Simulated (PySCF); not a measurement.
**C2H2FI (SMILES C=C(F)I) at B3LYP/STO-3G**

What is the vertical ionisation energy of C2H2FI at B3LYP/STO-3G? The job is set up through a Python script.

The results are computed with PySCF 2.14.0.

**1. The structure to begin with**

C2H2FI: 6 atoms, total charge 0, spin state singlet. As SMILES, `C=C(F)I`. The coordinates come from a PBE0-D4/def2-TZVP relaxation.

Bond lengths: C1–C2 1.318 Å, C2–F3 1.327 Å, C2–I4 2.077 Å, C1–H5 1.083 Å, C1–H6 1.079 Å. Angles: C1–C2–F3 122.2°, C1–C2–I4 125.3°, F3–C2–I4 112.5°, C2–C1–H5 119.5°, C2–C1–H6 120.8°, H5–C1–H6 119.7°.

**2. A single-point energy at B3LYP/STO-3G**

Contents of geometry.xyz:

```xyz
6
C2H2FI
C      0.560300     0.096200     0.562100
C     -0.445900    -0.003200    -0.283400
F     -1.642400     0.508500    -0.023500
I     -0.370000    -0.947600    -2.132200
H      0.416800     0.611100     1.504500
H      1.523300    -0.328900     0.326300
```

Contents of calc.py:

```python
from pyscf import gto, dft

mol = gto.Mole()
mol.atom = 'geometry.xyz'
mol.spin = 0
mol.basis = 'sto-3g'
mol.charge = 0
mol.max_memory = 1860
mol.verbose = 4
mol.build()

mf = dft.RKS(mol)
mf.xc = 'b3lyp'
mf.conv_tol = 1e-10
mf.grids.level = 4
mf.kernel()
if not mf.converged:
    mf = mf.newton().run(mf.mo_coeff, mf.mo_occ)

etot = mf.e_tot
print('Final energy', etot)
```

Started as:

```sh
OMP_NUM_THREADS=1 python calc.py
```

The log of the run:

```text
PySCF version 2.14.0

[INPUT] num. atoms = 6
[INPUT] num. electrons = 76
[INPUT] charge = 0
[INPUT] spin (= nelec alpha-beta = 2S) = 0
[INPUT] symmetry False subgroup None
[INPUT] Mole.unit = angstrom
[INPUT] Symbol           X                Y                Z      unit          X                Y                Z       unit  Magmom
[INPUT]  1 C      0.560300000000   0.096200000000   0.562100000000 AA    1.058813547594   0.181791653183   1.062215054618 Bohr   0.0
[INPUT]  2 C     -0.445900000000  -0.003200000000  -0.283400000000 AA   -0.842628878944  -0.006047123599  -0.535548383702 Bohr   0.0
[INPUT]  3 F     -1.642400000000   0.508500000000  -0.023500000000 AA   -3.103686186986   0.960925734341  -0.044408563927 Bohr   0.0
[INPUT]  4 I     -0.370000000000  -0.947600000000  -2.132200000000 AA   -0.699198666089  -1.790704475638  -4.029274042798 Bohr   0.0
[INPUT]  5 H      0.416800000000   0.611100000000   1.504500000000 AA    0.787637848719   1.154811634722   2.843092954408 Bohr   0.0
[INPUT]  6 H      1.523300000000  -0.328900000000   0.326300000000 AA    2.878619805550  -0.621530922369   0.616617634446 Bohr   0.0

nuclear repulsion = 301.313143246333
number of shells = 22
number of NR pGTOs = 132
number of NR cGTOs = 44
basis = sto-3g
ecp = {}

******** <class 'pyscf.dft.rks.RKS'> ********
method = RKS
initial guess = minao
damping factor = 0
level_shift factor = 0
DIIS = <class 'pyscf.scf.diis.CDIIS'>
diis_start_cycle = 1
diis_space = 8
diis_damp = 0
SCF conv_tol = 1e-10
SCF conv_tol_grad = None
SCF max_cycles = 50
direct_scf = True
direct_scf_tol = 1e-13
XC library pyscf.dft.libxc version 7.0.0
    S. Lehtola, C. Steigemann, M. J.T. Oliveira, and M. A.L. Marques.,  SoftwareX 7, 1–5 (2018)
XC functionals = b3lyp
    P. J. Stephens, F. J. Devlin, C. F. Chabalowski, and M. J. Frisch.,  J. Phys. Chem. 98, 11623 (1994)
radial grids:
    Treutler-Ahlrichs [JCP 102, 346 (1995); DOI:10.1063/1.469408] (M4) radial grids

becke partition: Becke, JCP 88, 2547 (1988); DOI:10.1063/1.454033
pruning grids: <function nwchem_prune>
grids dens level: 4
symmetrized grids: False
atomic radii adjust function: <function treutler_atomic_radii_adjust>
small_rho_cutoff = 0
Set gradient conv threshold to 1e-05
Initial guess from minao.
tot grids = 149056
init E= -7006.51904636327
  HOMO = -0.402649820554942  LUMO = -0.214069612119354  gap/eV = 5.13153
cycle= 1 E= -7027.56510524594  delta_E=  -21  |g|= 0.415  |ddm|= 3.36
  HOMO = -0.138053080421983  LUMO = 0.0281125868227999  gap/eV = 4.52160
cycle= 2 E= -7027.55862452312  delta_E= 0.00648  |g|= 0.527  |ddm|= 1.74
  HOMO = -0.157873575429737  LUMO = 0.113473802937445  gap/eV = 7.38374
cycle= 3 E= -7027.65495243267  delta_E= -0.0963  |g|= 0.0428  |ddm|= 0.844
  HOMO = -0.166625473678425  LUMO = 0.109993526031945  gap/eV = 7.52719
cycle= 4 E= -7027.65557783138  delta_E= -0.000625  |g|= 0.0176  |ddm|= 0.112
  HOMO = -0.168188120865553  LUMO = 0.111091654614956  gap/eV = 7.59959
cycle= 5 E= -7027.65569367913  delta_E= -0.000116  |g|= 0.00681  |ddm|= 0.0402
  HOMO = -0.167779459930897  LUMO = 0.110932242430858  gap/eV = 7.58413
cycle= 6 E= -7027.65570470289  delta_E= -1.1e-05  |g|= 0.00332  |ddm|= 0.014
  HOMO = -0.167674075105977  LUMO = 0.11123261206381  gap/eV = 7.58944
cycle= 7 E= -7027.6557090057  delta_E= -4.3e-06  |g|= 8.43e-05  |ddm|= 0.00536
  HOMO = -0.167679350483461  LUMO = 0.111224083267156  gap/eV = 7.58935
cycle= 8 E= -7027.65570900933  delta_E= -3.63e-09  |g|= 9.5e-06  |ddm|= 0.000222
  HOMO = -0.167679377514508  LUMO = 0.111223902479794  gap/eV = 7.58934
cycle= 9 E= -7027.65570900937  delta_E= -3.82e-11  |g|= 7.95e-07  |ddm|= 1.68e-05
  HOMO = -0.16767939163446  LUMO = 0.111224095043673  gap/eV = 7.58935
Extra cycle  E= -7027.65570900936  delta_E= 1.46e-11  |g|= 1.28e-06  |ddm|= 2.69e-06
converged SCF energy = -7027.65570900936
Final energy -7027.655709009357
```

It took 5.7 s on 1 thread of Arm Neoverse V2, shared host; peak memory 0.29 GiB.

**3. The doublet cation at the same level**

Contents of calc.py:

```python
from pyscf import gto, dft

molecule = gto.M(
    atom='''
C      1.058814     0.181792     1.062215
C     -0.842629    -0.006047    -0.535548
F     -3.103686     0.960926    -0.044409
I     -0.699199    -1.790704    -4.029274
H      0.787638     1.154812     2.843093
H      2.878620    -0.621531     0.616618
''',
    max_memory=1860,
    basis='sto-3g',
    charge=1,
    verbose=3,
    spin=1,
    unit='bohr',
)

mf = dft.UKS(molecule)
mf.xc = 'b3lyp'
mf.conv_tol = 1e-10
mf.grids.level = 4
mf.kernel()
if not mf.converged:
    mf = mf.newton().run(mf.mo_coeff, mf.mo_occ)

etot = mf.e_tot
print('E(%s) = %.9f' % ('B3LYP', etot))
```

Started as:

```sh
OMP_NUM_THREADS=1 python calc.py
```

The log of the run:

```text
WARN: HOMO -0.402649780090706 >= LUMO -0.402649780090718

WARN: HOMO -0.339652853646866 >= LUMO -0.33874701020511

converged SCF energy = -7027.38263860623  <S^2> = 0.7602894  2S+1 = 2.0102631
E(B3LYP) = -7027.382638606
```

Run time: 12 s. Hardware: 1 thread of Arm Neoverse V2, shared host; peak memory 0.3 GiB.

**4. What came out**

Level: B3LYP/STO-3G.

| quantity | value |
| --- | --- |
| singlet C2H2FI: total energy | -7027.65571 Eh |
| singlet C2H2FI: dipole moment | 0.85 D |
| singlet C2H2FI: HOMO energy | -4.56 eV |
| singlet C2H2FI: LUMO energy | 3.03 eV |
| singlet C2H2FI: HOMO–LUMO gap | 7.59 eV |
| doublet cation: total energy | -7027.38264 Eh |
| doublet cation: HOMO energy (highest over α and β) | -12.29 eV |
| doublet cation: LUMO energy (lowest over α and β) | -10.29 eV |
| doublet cation: ⟨S²⟩ | 0.760 |
| vertical ionisation energy (to the doublet cation) | 7.431 eV |

What this shows: Removing an electron at fixed nuclei costs 7.43 eV (717 kJ/mol). The negative HOMO energy of the first species, 4.56 eV, lies 2.87 eV below that difference. In a minimal basis such a difference can be off by several eV, whatever the method. Relativity is left out (singlet C2H2FI) although the molecule holds a heavy atom. Mulliken charges (doublet cation) run from -0.07 on C1 to +0.58 on I4. Relativity is left out (doublet cation) although the molecule holds a heavy atom.
